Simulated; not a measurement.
# C2H6O2Si: single points with varied inputs

Aim: run C2H6O2Si under a spread of inputs, and see what each costs and gives.

Program: an electronic-structure code, Gaussian basis. Level of theory: the settings change from run to run. These are calculated values, not measurements.

**1. The relaxed structure**

The structure was relaxed beforehand with PBE0-D4 in a triple-zeta def2 set.

SMILES `COC(=O)[SiH3]`, 11 atoms, charge 0, spin multiplicity 1.

Atoms are counted from 1 here; the program's logs count them from 0.

Bond lengths: C1–O2 1.429 Å, C1–H6 1.091 Å, C1–H7 1.087 Å, C1–H8 1.091 Å, O2–C3 1.340 Å, C3–O4 1.203 Å, C3–Si5 1.920 Å, Si5–H9 1.482 Å, Si5–H10 1.482 Å, Si5–H11 1.483 Å. Angles: O2–C1–H6 110.5°, O2–C1–H7 105.8°, O2–C1–H8 110.5°, H6–C1–H7 110.6°, H6–C1–H8 108.8°, H7–C1–H8 110.6°, C1–O2–C3 115.5°, O2–C3–O4 123.5°, O2–C3–Si5 113.9°, O4–C3–Si5 122.6°, C3–Si5–H9 111.7°, C3–Si5–H10 106.9°, C3–Si5–H11 106.8°, H9–Si5–H10 110.7°, H9–Si5–H11 110.5°, H10–Si5–H11 110.1°.

**2. PBEsol/ANO-RCC-VTZP**

File in.yaml:

```yaml
crystal:
  periodic: [false, false, false]
  atoms:
    - {symbol: C, position_ang: [-1.460396, -1.245108, 0.675808]}
    - {symbol: O, position_ang: [-0.772129, -0.024379, 0.393851]}
    - {symbol: C, position_ang: [0.418543, -0.158651, -0.205713]}
    - {symbol: O, position_ang: [0.899965, -1.222088, -0.497122]}
    - {symbol: Si, position_ang: [1.296701, 1.509102, -0.571243]}
    - {symbol: H, position_ang: [-1.653985, -1.795354, -0.245745]}
    - {symbol: H, position_ang: [-2.393630, -0.955250, 1.152537]}
    - {symbol: H, position_ang: [-0.867029, -1.872426, 1.342075]}
    - {symbol: H, position_ang: [0.519729, 2.661313, -0.055233]}
    - {symbol: H, position_ang: [2.629125, 1.444665, 0.074469]}
    - {symbol: H, position_ang: [1.448505, 1.601177, -2.043084]}
basis:
  gaussian: {orbitals: ANO-RCC-VTZP}
hamiltonian: {xc: {name: PBEsol}}
output: {forces: true}
```

Started as:

```sh
dft run in.yaml --threads 4 --pin off --events-out ev --progress --plain --max-ram 10444MiB
```

Log, cut to the lines that bear on the results:

```text
Functional definition: PBEsol
  name "PBEsol"
  cite "Perdew et al., Phys. Rev. Lett. 100, 136406 (2008) doi:10.1103/PhysRevLett.100.136406"
  cite "Perdew, Burke & Ernzerhof, Phys. Rev. Lett. 77, 3865 (1996) doi:10.1103/PhysRevLett.77.3865"
  parent pbesol
[...]
1541 factors; their error is unknown
[...]
mean field -14117.72952379 eV, -518.8169906585 hartree, gradient 1.5e-5 eV, S^2 0.000000; 0 other end points of the search recorded, 0 dependent functions left out
[...]
reference -14117.72958969 eV, -518.8169930804 hartree; 24, 24 occupied and 214, 214 virtual orbitals, 1541 factors
Total energy: -14117.72958969 eV, -518.8169930804 hartree
Relativity: scalar
Atom 0 at    -1.460396    -1.245108     0.675808 Å, force     0.023995     0.039794    -0.010650 eV/Å
Atom 1 at    -0.772129    -0.024379     0.393851 Å, force    -0.298158     0.394449     0.169682 eV/Å
Atom 2 at     0.418543    -0.158651    -0.205713 Å, force     0.016316     0.619145     0.020451 eV/Å
Atom 3 at     0.899965    -1.222088    -0.497122 Å, force     0.389901    -0.842743    -0.235497 eV/Å
Atom 4 at     1.296701     1.509102    -0.571243 Å, force    -0.125311    -0.089432     0.062894 eV/Å
Atom 5 at    -1.653985    -1.795354    -0.245745 Å, force    -0.045496    -0.178586    -0.277373 eV/Å
Atom 6 at    -2.393630    -0.955250     1.152537 Å, force    -0.266014     0.083688     0.136001 eV/Å
Atom 7 at    -0.867029    -1.872426     1.342075 Å, force     0.186307    -0.200503     0.189055 eV/Å
Atom 8 at     0.519729     2.661313    -0.055233 Å, force    -0.101170     0.187051     0.068491 eV/Å
Atom 9 at     2.629125     1.444665     0.074469 Å, force     0.192061    -0.017813     0.086390 eV/Å
Atom 10 at     1.448505     1.601177    -2.043084 Å, force     0.027569     0.004950    -0.209443 eV/Å
Dipole moment:    -0.301239     0.129967     0.156068 e Å
```

Wall time 2.9 s (4 threads of Intel Xeon 6975P-C, shared host); peak memory 0.46 GiB.

Largest force 0.958 eV/Å, dipole 1.75 D.

**3. wB97M-V/STO-3G**

Options: a point charge of -1.00 e beside it.

Edit in.yaml of step 2 so:

```diff
@@ -15,4 +15,4 @@
 basis:
-  gaussian: {orbitals: ANO-RCC-VTZP}
-hamiltonian: {xc: {name: PBEsol}}
+  gaussian: {orbitals: STO-3G, point_charges: [{charge: -1.00, position_ang: [6.115, -0.757, -0.050]}]}
+hamiltonian: {xc: {name: wB97M-V}}
 output: {forces: true}
```

The command is unchanged.

Log, cut to the lines that bear on the results:

```text
Functional definition: wB97M-V
  name "wB97M-V"
  cite "Mardirossian & Head-Gordon, J. Chem. Phys. 144, 214110 (2016) doi:10.1063/1.4952647"
  cite "Becke, J. Chem. Phys. 107, 8554 (1997) doi:10.1063/1.475007"
  cite "Vydrov & Van Voorhis, J. Chem. Phys. 133, 244103 (2010) doi:10.1063/1.3521275"
  # Of w^i u^j: cxij and so on, Table III.
[...]
  gx(w, u) = 1 - cx + cx01*u + cx10*w
  gss(w, u) = css00 + css04*u^4 + css10*w + css20*w^2 + css43*w^4*u^3
  gos(w, u) = cos00 + cos10*w + (cos20 + cos21*u)*w^2 + (cos60 + cos61*u)*w^6
[...]
      + integral(e_c_pw_mod_opposite_spin*gos(b97_w_opposite, b97_u_opposite)) + vv10(b, c)
467 factors; integrals over basis functions are off by at most 4.0e-5 eV
184 factors; integrals over basis functions are off by at most 3.2e-6 eV
[...]
Atom 1 at    -0.772129    -0.024379     0.393851 Å, force    -3.281901     2.441425     1.743613 eV/Å
Atom 2 at     0.418543    -0.158651    -0.205713 Å, force     2.343951     3.481381    -1.039898 eV/Å
Atom 3 at     0.899965    -1.222088    -0.497122 Å, force     1.481181    -4.367101    -1.013183 eV/Å
Atom 4 at     1.296701     1.509102    -0.571243 Å, force     0.499209     0.539107    -0.032886 eV/Å
Atom 5 at    -1.653985    -1.795354    -0.245745 Å, force    -0.243152    -0.507335    -0.438111 eV/Å
Atom 6 at    -2.393630    -0.955250     1.152537 Å, force    -0.588771    -0.038090     0.288699 eV/Å
Atom 7 at    -0.867029    -1.872426     1.342075 Å, force     0.182746    -0.546663     0.412768 eV/Å
Atom 8 at     0.519729     2.661313    -0.055233 Å, force     0.525005    -0.803597    -0.424063 eV/Å
Atom 9 at     2.629125     1.444665     0.074469 Å, force    -1.004270     0.159407    -0.477352 eV/Å
Atom 10 at     1.448505     1.601177    -2.043084 Å, force    -0.181246     0.047146     1.090949 eV/Å
Dipole moment:    -0.046619     0.108130     0.081182 e Å
```

Wall time 1.1 s (4 threads of Intel Xeon 6975P-C, shared host).

Largest force 4.721 eV/Å, dipole 0.69 D.

**4. revPBE0/aug-cc-pVTZ**

This run has relativity set to scalar.

Edit in.yaml of step 3 so:

```diff
@@ -15,4 +15,4 @@
 basis:
-  gaussian: {orbitals: STO-3G, point_charges: [{charge: -1.00, position_ang: [6.115, -0.757, -0.050]}]}
-hamiltonian: {xc: {name: wB97M-V}}
+  gaussian: {orbitals: aug-cc-pVTZ}
+hamiltonian: {xc: {name: revPBE0}, pseudopotentials: {relativity: scalar}}
 output: {forces: true}
```

Launched as before.

Log, cut to the lines that bear on the results:

```text
Functional definition: revPBE0
  name "revPBE0"
  cite "Zhang & Yang, Phys. Rev. Lett. 80, 890 (1998) doi:10.1103/PhysRevLett.80.890"
  cite "Adamo & Barone, J. Chem. Phys. 110, 6158 (1999) doi:10.1063/1.478522"
  cite "Perdew, Burke & Ernzerhof, Phys. Rev. Lett. 77, 3865 (1996) doi:10.1103/PhysRevLett.77.3865"
[...]
1570 factors; their error is unknown
[...]
mean field -14159.58798795 eV, -520.3552608437 hartree, gradient 6.5e-5 eV, S^2 0.000000; 0 other end points of the search recorded, 0 dependent functions left out
[...]
reference -14159.58804823 eV, -520.3552630588 hartree; 24, 24 occupied and 348, 348 virtual orbitals, 1570 factors
Total energy: -14159.58804823 eV, -520.3552630588 hartree
Relativity: scalar
Atom 0 at    -1.460396    -1.245108     0.675808 Å, force    -0.115828    -0.165247     0.048890 eV/Å
Atom 1 at    -0.772129    -0.024379     0.393851 Å, force    -0.115967     0.158187     0.066583 eV/Å
Atom 2 at     0.418543    -0.158651    -0.205713 Å, force     0.015402     0.072225    -0.004217 eV/Å
Atom 3 at     0.899965    -1.222088    -0.497122 Å, force     0.146843    -0.244295    -0.084849 eV/Å
Atom 4 at     1.296701     1.509102    -0.571243 Å, force     0.061614     0.114098    -0.024598 eV/Å
Atom 5 at    -1.653985    -1.795354    -0.245745 Å, force    -0.011809     0.005535     0.015017 eV/Å
Atom 6 at    -2.393630    -0.955250     1.152537 Å, force     0.003039    -0.008339    -0.001928 eV/Å
Atom 7 at    -0.867029    -1.872426     1.342075 Å, force    -0.018016     0.006862     0.000381 eV/Å
Atom 8 at     0.519729     2.661313    -0.055233 Å, force    -0.016428     0.041245     0.011867 eV/Å
Atom 9 at     2.629125     1.444665     0.074469 Å, force     0.043873     0.007709     0.019274 eV/Å
Atom 10 at     1.448505     1.601177    -2.043084 Å, force     0.007278     0.012020    -0.046420 eV/Å
Dipole moment:    -0.288459     0.162158     0.151465 e Å
```

Run time: 5.5 s. Hardware: 4 threads of Intel Xeon 6975P-C, shared host; peak memory 1.6 GiB.

Largest force 0.297 eV/Å, dipole 1.75 D.

**5. CCSD/def2-SVP**

Options: atoms shaken by 0.15 Å, a point charge of 0.50 e beside it.

File in.yaml:

```yaml
crystal:
  periodic: [false, false, false]
  atoms:
    - {symbol: C, position_ang: [-1.421138, -1.230298, 0.683450]}
    - {symbol: O, position_ang: [-1.048654, -0.144198, 0.067959]}
    - {symbol: C, position_ang: [0.261976, -0.063010, -0.201765]}
    - {symbol: O, position_ang: [0.650068, -1.203376, -0.402122]}
    - {symbol: Si, position_ang: [1.071683, 1.456206, -0.655846]}
    - {symbol: H, position_ang: [-1.619022, -1.851855, -0.411744]}
    - {symbol: H, position_ang: [-2.329576, -0.850674, 1.041620]}
    - {symbol: H, position_ang: [-0.821225, -1.831022, 1.467603]}
    - {symbol: H, position_ang: [0.524203, 2.505577, -0.025721]}
    - {symbol: H, position_ang: [2.619487, 1.399577, 0.479964]}
    - {symbol: H, position_ang: [1.569499, 1.663698, -1.868272]}
basis:
  gaussian: {orbitals: def2-SVP, point_charges: [{charge: 0.50, position_ang: [6.963, -0.023, 0.446]}]}
hamiltonian: {xc: {name: HF}}
correlation: {method: ccsd}
```

Launched as before.

Log, cut to the lines that bear on the results:

```text
Functional definition: HF
  name "HF"
  cite "Fock, Z. Phys. 61, 126 (1930) doi:10.1007/BF01340294"
  parent pbe
[...]
1027 factors; integrals over basis functions are off by at most 1.2e-3 eV
[...]
mean field -14080.43213148 eV, -517.4463367723 hartree, gradient 2.3e-6 eV, S^2 0.000000; 0 other end points of the search recorded, 0 dependent functions left out
9 core orbitals not correlated: weight in the atoms' cores, before any rotation towards them, 1.000 or more for the frozen orbitals, at most 0.000 for the correlated occupied ones
reference -14080.43213148 eV, -517.4463367723 hartree; 15, 15 occupied and 80, 80 virtual orbitals, 1027 factors
second order -20.20813983 eV of doubles, -0.00000000 eV of singles
cycle   1  -20.63545719 eV  change   -4.3e-1 eV  update   1.3e-1
[...]
cycle  11  -21.49149840 eV  change   -4.1e-6 eV  update   2.0e-5
Total energy: -14101.92362988 eV, -518.2361347710 hartree
```

Run time: 1.8 s. Hardware: 4 threads of Intel Xeon 6975P-C, shared host; peak memory 0.5 GiB.

T1 0.017.

**6. RPBE/aug-cc-pVTZ**

Options: atoms shaken by 0.15 Å, a point charge of 0.50 e beside it.

File in.yaml:

```yaml
crystal:
  periodic: [false, false, false]
  atoms:
    - {symbol: C, position_ang: [-1.413735, -1.422610, 0.451462]}
    - {symbol: O, position_ang: [-0.750827, -0.213035, 0.420921]}
    - {symbol: C, position_ang: [0.337184, -0.116833, -0.042076]}
    - {symbol: O, position_ang: [1.021529, -1.230223, -0.623015]}
    - {symbol: Si, position_ang: [1.259271, 1.594451, -0.678125]}
    - {symbol: H, position_ang: [-1.645224, -1.819567, -0.347763]}
    - {symbol: H, position_ang: [-2.246711, -0.926819, 1.294545]}
    - {symbol: H, position_ang: [-0.960288, -1.786238, 1.304030]}
    - {symbol: H, position_ang: [0.234446, 2.975091, 0.049414]}
    - {symbol: H, position_ang: [2.614821, 1.543252, -0.000311]}
    - {symbol: H, position_ang: [1.458084, 1.740998, -2.204072]}
basis:
  gaussian: {orbitals: aug-cc-pVTZ, point_charges: [{charge: 0.50, position_ang: [7.578, -0.117, 0.090]}]}
hamiltonian: {xc: {name: RPBE}}
```

Same command.

Log:

```text
Functional definition: RPBE
  name "RPBE"
  cite "Hammer, Hansen & Nørskov, Phys. Rev. B 59, 7413 (1999) doi:10.1103/PhysRevB.59.7413"
  cite "Perdew, Burke & Ernzerhof, Phys. Rev. Lett. 77, 3865 (1996) doi:10.1103/PhysRevLett.77.3865"
  parameter kappa = 0.804
  parameter beta = 0.06672455060314922
  exchange = rpbe_x(kappa = kappa, mu = beta*pi^2/3)
  correlation = pbe_c(beta = beta)
1550 factors; their error is unknown
mean field evaluation 1: about -14130.1483 eV, gradient 7.2e1 eV
mean field evaluation 2: about -14003.8162 eV, gradient 1.9e2 eV
mean field evaluation 4: about -14139.6607 eV, gradient 1.6e1 eV
mean field evaluation 8: about -14140.5068 eV, gradient 5.1e-1 eV
mean field evaluation 16: about -14140.4727 eV, gradient 1.7e-3 eV
mean field -14140.47267077 eV, -519.6527858941 hartree, gradient 5.5e-5 eV, S^2 0.000000; 0 other end points of the search recorded, 0 dependent functions left out
reference -14140.47274531 eV, -519.6527886334 hartree; 24, 24 occupied and 348, 348 virtual orbitals, 1550 factors
Total energy: -14140.47274531 eV, -519.6527886334 hartree
```

It took 2.4 s on 4 threads of Intel Xeon 6975P-C, shared host; peak memory 0.67 GiB.

(Part 1 of 2 ends here.)
